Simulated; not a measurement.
# Pb: stiffness from strained cells

Aim: the elastic tensor from the stress of slightly strained cells, and the moduli that follow. Runs: cell and atoms relaxed (PAW); reference run (PAW); cell relaxed at 2 GPa (PAW); at 2 GPa (PAW).

Computed with an electronic-structure code (DFT r²SCAN, frozen-core PAW, scalar-relativistic unless said, unless a step's input says otherwise).

**Experimental background.**

Face-centred cubic lead: measured values for comparison with calculation

The experimental lattice constant is quoted as 4.95 Å [5] and the nearest-neighbour distance as 3.5 Å [7]; the two agree geometrically. The former matches the usual room-temperature constant, which thermal expansion and zero-point motion put roughly 0.04 Å above that of a static lattice.

X-ray photoemission places Pb 4f₇/₂ at 136.86 eV below the Fermi level in a sputter-cleaned foil [1], and at 136.9 eV in a film of nominally 8 nm on the carbon buffer layer of SiC, at room temperature [2]. The film's 4f spin-orbit splitting is 4.86 eV [2], a direct check on the treatment of the core. In a partly oxidised Sn-Pb deposit on silicon, the metallic components lie at 136.9 and 141.9 eV, with C 1s set to 284.5 eV [3]. Their separation of 5.0 eV is a less suitable reference for pure lead, since the deposit is mixed and its spectrum also holds oxide components.

Tunnelling at 2.1 K between a silver-capped lead tip and film shows strong-coupling features at 4.5 and 8.5 meV, measured from the gap edge at 2Δ and matched to transverse and longitudinal phonons [4]. They are best set beside peaks in the phonon density of states, not single modes.

The superconducting transition lies at about 7.24 K in the resistance of a 200 nm film [9], and is quoted as 7.2 K for elemental lead at ambient pressure [5]. The specific-heat jump of 44.6 ± 0.5 mJ/mol/K comes from AC calorimetry in a pressure cell, which the source calls semi-quantitative because of the pressure medium and addenda [5]. The stated error is therefore no measure of absolute accuracy, and the value lies below the 52.9 to 57.5 mJ/mol/K that the source cites from the literature, which are the better reference.

The resistivity of a 50 nm film rises by 27.8 μΩ cm between 7 and 300 K, against a published bulk value of 21 μΩ cm [6]; it is a doubtful test of bulk transport.

Photoemission below 70 K from films on Bi-terminated Si(111) gives in-plane quantum-well masses of 2.75, 3.17 and 2.09 mₑ at 10, 12 and 19 monolayers; the 12-layer state lies 690 meV below the Fermi level [8]. These call for slab calculations that include the interface.

Sources

[1] "Unusual Valence State in the Antiperovskites Sr$_3$SnO and Sr$_3$PbO Revealed by X-ray Photoelectron Spectroscopy" (2019, arXiv:1909.12270)
[2] "Momentum microscopy of Pb-intercalated graphene on SiC: charge neutrality and electronic structure of interfacial Pb" (2022, arXiv:2204.07650)
[3] "Sn/Pb ratio variation in spherical structures deposited on silicon surface using plasma focus" (2023, doi:10.1016/j.heliyon.2023.e17098)
[4] "Josephson scanning tunneling microscopy: A local and direct probe of the superconducting order parameter" (2009, arXiv:0909.3112)
[5] "Use of Cernox thermometers in AC specific heat measurements under pressure" (2019, arXiv:1901.05089)
[6] "Vortex configurations in a Pb/Cu microdot with a 2x2 antidot cluster" (1998, arXiv:cond-mat/9806072)
[7] "On the floating of the topological surface state on top of a thick lead layer: The case of the Pb/Bi2Se3 interface" (2023, arXiv:2308.13316)
[8] "Controlling the effective mass of quantum well states in Pb/Si(111) by interface engineering" (2010, arXiv:1010.5371)
[9] "Experimental verification of contact-size estimates in point-contact spectroscopy on superconductor/ferromagnet heterocontacts" (2012, arXiv:1209.2821)

The runs below aren't set against these values.

### 1 The starting structure

The structure is cubic, space group Fm-3m (No. 225). Conventional cell: a = 4.950 Å, b = 4.950 Å, c = 4.950 Å, α = 90.00°, β = 90.00°, γ = 90.00°. Pb (site symmetry m-3m) has 12 Pb at 3.50 Å as nearest neighbours.

As a file:

```
CELL_PARAMETERS angstrom
0.00000 2.47502 2.47502
2.47502 0.00000 2.47502
2.47502 2.47502 0.00000
ATOMIC_POSITIONS crystal
Pb 0.00000 0.00000 0.00000
```

Cartesian axes are those of the input's lattice vectors. The structure goes back to a database entry.

### 2 Cell and atoms relaxed, PAW

Contents of input.yaml:

```yaml
crystal:
  lattice:
    - [0.0, 2.47502, 2.47502]
    - [2.47502, 0.0, 2.47502]
    - [2.47502, 2.47502, 0.0]
  atoms:
    - { symbol: Pb, position: [0.0, 0.0, 0.0] }
kpoints:
  mp_grid: { grid: [20, 20, 20] }
scf:
  occupations: { method: fermi_dirac, width: 0.1 }
hamiltonian:
  xc: r2scan
  pseudopotentials: { kind: paw }
relax:
  f_tol: 0.002
  max_steps: 80
  cell: {}
output:
  forces: true
  stress: true
```

Launch:

```console
> dft run input.yaml --threads 1 --pin off --max-ram 2560MiB --backend cpu --events-out ev --progress --plain --runs-dir out
```

Log:

```text
Engine: dft
Pseudopotentials: kind: paw
Pseudopotential: Pb, paw, valence charge 14, recommended cutoff 500 eV (meta_gga), Pb.paw
Functional definition: r2SCAN
  parameter k0 = 0.174
  parameter k1 = 0.065
  parameter a1 = 4.9479
  exchange = r2scan_x(k0 = k0, k1 = k1, a1 = a1)
  correlation = r2scan_c
Crystal: 1 atoms, lattice volume = 30.323 Å³
Basis set: ecut = 500 eV, 749 PW (Γ), exchange–correlation on 108×108×108 points (64 copies of the dense FFT grid, shifted against one another)
Bands: 11, of which v1, the nominal top of the filled ones, is band 7 counted from 1 (6 counted from 0)
Symmetry: 48 space group operations
Space group: Fm-3m (ITA 225), of the structure as read, at distance tolerance 3.1e-5 Å
k-points: 256 of 8000
Non-local potential: Pb, projectors of the file, l = 0: 2, l = 1: 2, l = 2: 2, l = 3: 2
PAW form: soft (Blöchl's): semilocal exchange-correlation on the pseudo side does not see the compensation charge
PAW frozen core: Pb, regenerated for the run's functional (the file was generated under x = pbe(κ = 0.804, μ = 0.2195149727645171), c = pbe(β = 0.06672455060314922))
PAW one-centre angular grid: Pb, 590 points (default); XC on 160 Gauss nodes
Initial density: superposition of atomic densities (neutral atoms: chi_scale 0, normalization atom), corrected by the library's trained network
Initial wavefunctions: pseudopotential atomic-orbital guess
Functional: x = r2scan, c = r2scan; τ floored in thin density (d = 2e-4 eV/Å³)
SCF iter   1: F=—  HF=-11920.861821 eV  |F-HF|=—  |Δ(HF+E_count)|=         —  Δρ=6.57e-3  dr2=9.27e-3  dr2_τ=6.59e-4  ethr=1.77e-3  ⟨swp⟩=5.8  Hψ=19096  notcnv=0
preconditioner: auto → none  [metal: Δε(μ)=0.031 eV  Ē_g=20.977 eV  σ=0.100 eV  W_gap=0.08  n_scr=8 (ndim 8)  ℏωp=25.2 eV  f_vac=0.000  D(μ)=0.48/eV (n_scr^D=0)  sad-step TF]
SCF iter   2: F=—  HF=-11920.862031 eV  |F-HF|=—  |Δ(HF+E_count)|=   2.10e-4  Δρ=3.02e-3  dr2=2.20e-3  dr2_τ=5.43e-5  ethr=6.62e-5  ⟨swp⟩=3.0  Hψ=7339  notcnv=0  defer=17
SCF iter   3: F=—  HF=-11920.861761 eV  |F-HF|=—  |Δ(HF+E_count)|=   2.70e-4  Δρ=3.27e-4  dr2=3.55e-5  dr2_τ=1.96e-6  ethr=1.57e-5  ⟨swp⟩=2.0  Hψ=4491  notcnv=0  defer=17
SCF iter   4: F=—  HF=-11920.861823 eV  |F-HF|=—  |Δ(HF+E_count)|=   6.15e-5  Δρ=1.13e-4  dr2=3.60e-6  dr2_τ=1.62e-7  ethr=2.54e-7  ⟨swp⟩=2.8  Hψ=4360  notcnv=0  defer=17
SCF iter   5: F=—  HF=-11920.861826 eV  |F-HF|=—  |Δ(HF+E_count)|=   3.26e-6  Δρ=3.05e-5  dr2=1.80e-7  dr2_τ=7.44e-9  ethr=2.57e-8  ⟨swp⟩=2.6  Hψ=4522  notcnv=0  defer=17
SCF iter   6: F=-11920.861826 eV  HF=-11920.861826 eV  |F-HF|=4.13e-10  |Δ(HF+E_count)|=   6.33e-8  Δρ=3.96e-6  dr2=5.05e-9  dr2_τ=1.19e-10  ethr=7.14e-10  ⟨swp⟩=4.3  Hψ=8748  notcnv=0
SCF 1 converged in 6 iterations: F = -11920.861826 eV  dr2 = 5.05e-9
relax step   1: F+E_penalty+E_count = -11920.86182593 eV  Δ(F+E_penalty+E_count) = +0.000e0 eV  max|allowed force component| = 0.000e0 eV/Å  Δτ_max = 0.0000 Å  P = +1.275 GPa  Ω = 30.323 Å³  (6 SCF iters, dr2 threshold 1.00e-7 eV, accepted)
Crystal: 1 atoms, lattice volume = 31.212 Å³
Basis set: ecut = 500 eV, 821 PW (Γ), exchange–correlation on 108×108×108 points (64 copies of the dense FFT grid, shifted against one another)
Initial density: handed on by an earlier stage of this run
Initial wavefunctions: those handed on with the density
iter 1 solved again at ethr=2.15e-7 eV; its pass at ethr=3.10e-3 eV (dr2=3.01e-5 eV) is discarded
SCF iter   1: F=—  HF=-11920.847107 eV  |F-HF|=—  |Δ(HF+E_count)|=         —  Δρ=3.82e-4  dr2=5.28e-5  dr2_τ=4.57e-3  ethr=2.15e-7  ⟨swp⟩=2.8  Hψ=27202  notcnv=0
eigensolver tolerance schedule calibrated: the retry pair's looser diagonalisation under-reported the residual by θ = 0.43 (0.10/decade); ethr = c·dr2/N_el runs at the constant in force after the calibration composes with the one it found (an armed cap, an earlier calibration), c = 9.3e-2
preconditioner: auto → none  [metal: Δε(μ)=0.013 eV  Ē_g=20.698 eV  σ=0.100 eV  W_gap=0.03  n_scr=8 (ndim 8)  ℏωp=24.9 eV  f_vac=0.000  D(μ)=0.50/eV (n_scr^D=0)]
SCF iter   2: F=—  HF=-11920.865017 eV  |F-HF|=—  |Δ(HF+E_count)|=   1.79e-2  Δρ=2.02e-4  dr2=9.53e-6  dr2_τ=2.65e-7  ethr=2.15e-7  ⟨swp⟩=2.8  Hψ=5229  notcnv=0
SCF iter   3: F=—  HF=-11920.865018 eV  |F-HF|=—  |Δ(HF+E_count)|=   8.96e-7  Δρ=7.58e-5  dr2=1.20e-6  dr2_τ=3.18e-8  ethr=6.35e-8  ⟨swp⟩=2.6  Hψ=4724  notcnv=0
SCF iter   4: F=-11920.865019 eV  HF=-11920.865019 eV  |F-HF|=3.82e-8  |Δ(HF+E_count)|=   1.46e-6  Δρ=1.72e-5  dr2=9.86e-8  dr2_τ=4.95e-9  ethr=6.67e-10  ⟨swp⟩=3.2  Hψ=11493  notcnv=0
SCF 2 converged in 4 iterations: F = -11920.865019 eV  dr2 = 9.86e-8
relax step   2: F+E_penalty+E_count = -11920.86501924 eV  Δ(F+E_penalty+E_count) = -3.193e-3 eV  max|allowed force component| = 0.000e0 eV/Å  Δτ_max = 0.0000 Å  P = -0.078 GPa  Ω = 31.212 Å³  energy of the carried Pulay correction = -2.575e-5 eV  (4 SCF iters, dr2 threshold 1.00e-7 eV, accepted)
Crystal: 1 atoms, lattice volume = 31.160 Å³
iter 1 solved again at ethr=5.75e-9 eV; its pass at ethr=3.10e-3 eV (dr2=8.05e-7 eV) is discarded
SCF iter   1: F=—  HF=-11920.864973 eV  |F-HF|=—  |Δ(HF+E_count)|=         —  Δρ=1.19e-5  dr2=2.52e-8  dr2_τ=1.56e-5  ethr=5.75e-9  ⟨swp⟩=3.0  Hψ=24656  notcnv=0
preconditioner: auto → none  [metal: Δε(μ)=0.011 eV  Ē_g=20.735 eV  σ=0.100 eV  W_gap=0.03  n_scr=8 (ndim 8)  ℏωp=24.9 eV  f_vac=0.000  D(μ)=0.49/eV (n_scr^D=0)]
SCF iter   2: F=-11920.865035 eV  HF=-11920.865035 eV  |F-HF|=8.13e-9  |Δ(HF+E_count)|=   6.15e-5  Δρ=6.62e-6  dr2=1.29e-8  dr2_τ=9.05e-10  ethr=1.09e-10  ⟨swp⟩=2.4  Hψ=12493  notcnv=0
SCF 3 converged in 2 iterations: F = -11920.865035 eV  dr2 = 1.29e-8
relax step   3: F+E_penalty+E_count = -11920.86503451 eV  Δ(F+E_penalty+E_count) = -1.528e-5 eV  max|allowed force component| = 0.000e0 eV/Å  Δτ_max = 0.0000 Å  P = -0.004 GPa  Ω = 31.160 Å³  energy of the carried Pulay correction = -2.424e-5 eV  (2 SCF iters, dr2 threshold 1.53e-8 eV, accepted)
Initial wavefunctions: pseudopotential atomic-orbital guess (no wavefunctions were taken with the density)
iter 1 solved again at ethr=1.15e-8 eV; its pass at ethr=3.10e-3 eV (dr2=1.61e-6 eV) is discarded
SCF iter   1: F=—  HF=-11920.865062 eV  |F-HF|=—  |Δ(HF+E_count)|=         —  Δρ=1.31e-5  dr2=1.44e-8  dr2_τ=3.74e-8  ethr=1.15e-8  ⟨swp⟩=3.3  Hψ=27768  notcnv=0
preconditioner: auto → none  [metal: Δε(μ)=0.010 eV  Ē_g=20.734 eV  σ=0.100 eV  W_gap=0.03  n_scr=8 (ndim 8)  ℏωp=24.9 eV  f_vac=0.000  D(μ)=0.49/eV (n_scr^D=0)]
SCF iter   2: F=—  HF=-11920.865062 eV  |F-HF|=—  |Δ(HF+E_count)|=   1.04e-7  Δρ=6.41e-6  dr2=2.19e-9  dr2_τ=8.43e-10  ethr=1.03e-10  ⟨swp⟩=2.0  Hψ=4662  notcnv=0
SCF iter   3: F=—  HF=-11920.865062 eV  |F-HF|=—  |Δ(HF+E_count)|=   2.25e-8  Δρ=1.44e-6  dr2=1.60e-10  dr2_τ=4.81e-11  ethr=1.56e-11  ⟨swp⟩=2.9  Hψ=4539  notcnv=0
SCF iter   4: F=-11920.865062 eV  HF=-11920.865062 eV  |F-HF|=2.00e-11  |Δ(HF+E_count)|=   1.24e-9  Δρ=9.08e-8  dr2=2.46e-12  dr2_τ=1.98e-13  ethr=1.00e-12  ⟨swp⟩=4.1  Hψ=12556  notcnv=0
SCF 4 converged in 4 iterations: F = -11920.865062 eV  dr2 = 2.46e-12
relax step   4: F+E_penalty+E_count = -11920.86506229 eV  Δ(F+E_penalty+E_count) = -2.777e-5 eV  max|allowed force component| = 0.000e0 eV/Å  Δτ_max = 0.0000 Å  P = -0.003 GPa  Ω = 31.160 Å³  stress off target by 2.89e-3 GPa  SCF on the basis re-selected at this cell (its energy is not comparable with the rows above)  (4 SCF iters)
basis re-selected at this cell: Δ(F+E_penalty+E_count) = -2.777e-5 eV, ΔP = +0.001 GPa vs the last step (what re-selecting the basis moved, of the pressure what is left beyond the Pulay correction that the steps carried, after the strain that the cell walked since its last selection, with what the two solves' SCF thresholds leave and, on support functions, any second-order correction that the steps lacked; it is no measure of the basis error at this ecutwfc). This SCF's stress stands 2.89e-3 GPa from its target on what of the cell is left free (relax.cell.stress_tol is 5.00e-2 GPa) and its largest allowed force component is 0.00e0 eV/Å (relax.f_tol is 2.00e-3 eV/Å): within both
SCF converged after 4 iterations
Free energy (F): -11920.865062 eV
Harris-Foulkes:  -11920.865062 eV  (|F-HF|=2.00e-11)
Internal energy: -11920.848917 eV  (E = F + TS)
E sigma→0 (E₀):  -11920.856990 eV
Entropy (-TS):   -0.016145 eV (-16.145 meV/atom)
Fermi energy:    10.546490 eV
--- Per-component energies (eV) ---
  E_band       = -50.644213
  E_kinetic    = 288.246975
  E_local      = -1035.353254  (includes V_loc(G=0)·N_el)
  E_nonlocal   = 350.322243
  E_hartree    = 411.924571
  E_xc         = -207.918234
  E_vxc        = -144.886889  (∫ρ·V_xc dr)
  E_paw        = -10433.787107  (= ΣΔE_a)
  E_vpaw       = -343.572147  (= ΣTr[D̂ρ^β])
  E_aug_tail   = 0.000019  (compensation charges beyond the density's cutoff)
  E_vtau       = 10.749667  (kinetic-family band-sum trace: ∫τ·v_τ [+ j·A + Jᵃ·Aᵃ] dr)
  E_ewald      = -1295.249634
  E_core_change = 0.965502  (= ΣΔE_core)
  E_smearing   = -0.016145  (= −TS)
  E_closure    = 0.000000  (closes the sum)
  Σ components = -11920.865062   (vs F -11920.865062, Δ=0.00e0)
--- Forces (eV/Å), atoms counted from 1 ---
  atom   1  Pb    -0.00000000     0.00000000    -0.00000000
  max |Σ_I F_I| component: 1.23e-31 eV/Å
--- Stress (GPa, compression-positive) ---
       -0.002889       0.000000       0.000000
        0.000000      -0.002889       0.000000
        0.000000       0.000000      -0.002889
  P = ⅓ Tr σ = -0.0029 GPa (-0.029 kbar)
--- Relaxed structure (3 steps of the walk, 3 accepted, 1 SCFs on fresh bases) ---
  F+E_penalty+E_count = -11920.86506229 eV   max|allowed force component| = 0.000e0 eV/Å   (the final SCF, on the basis selected at the relaxed cell)
  cell:  # Å, volume = 31.1596 Å³
    - [2.4839938660366e-34, 2.4975872977137956, 2.4975872977137956]
    - [2.4975872977137956, -2.1910099741451035e-33, 2.4975872977137956]
    - [2.4975872977137956, 2.4975872977137956, -2.1464254688572665e-33]
  atoms:
    - { symbol: Pb, position: [0.0, 0.0, 0.0] }
```

Run time: 16 s. Hardware: 1 thread of Intel Xeon 6975P-C (Granite Rapids), shared host; peak memory 0.51 GiB.

Relaxation path:

```csv
step,energy from step 1 (eV/cell),largest force component (eV/Å),pressure (GPa),volume (Å³)
1,0.0000,0.0000,1.28,30.32
2,-0.0032,0.0000,-0.08,31.21
3,-0.0032,0.0000,0.00,31.16
4,-0.0032,0.0000,0.00,31.16
```

Step 1 is the start. Step 4 repeats the geometry before on a plane-wave basis chosen anew for that cell, so the energy can jump there without any move; the table keeps such jumps.

| input's cell | before | after | change |
| --- | --- | --- | --- |
| a (Å) | 3.500 | 3.532 | +0.9 % |
| b (Å) | 3.500 | 3.532 | +0.9 % |
| c (Å) | 3.500 | 3.532 | +0.9 % |
| volume (Å³/atom) | 30.32 | 31.16 | +2.8 % |

(Continued in part 2 of 4.)
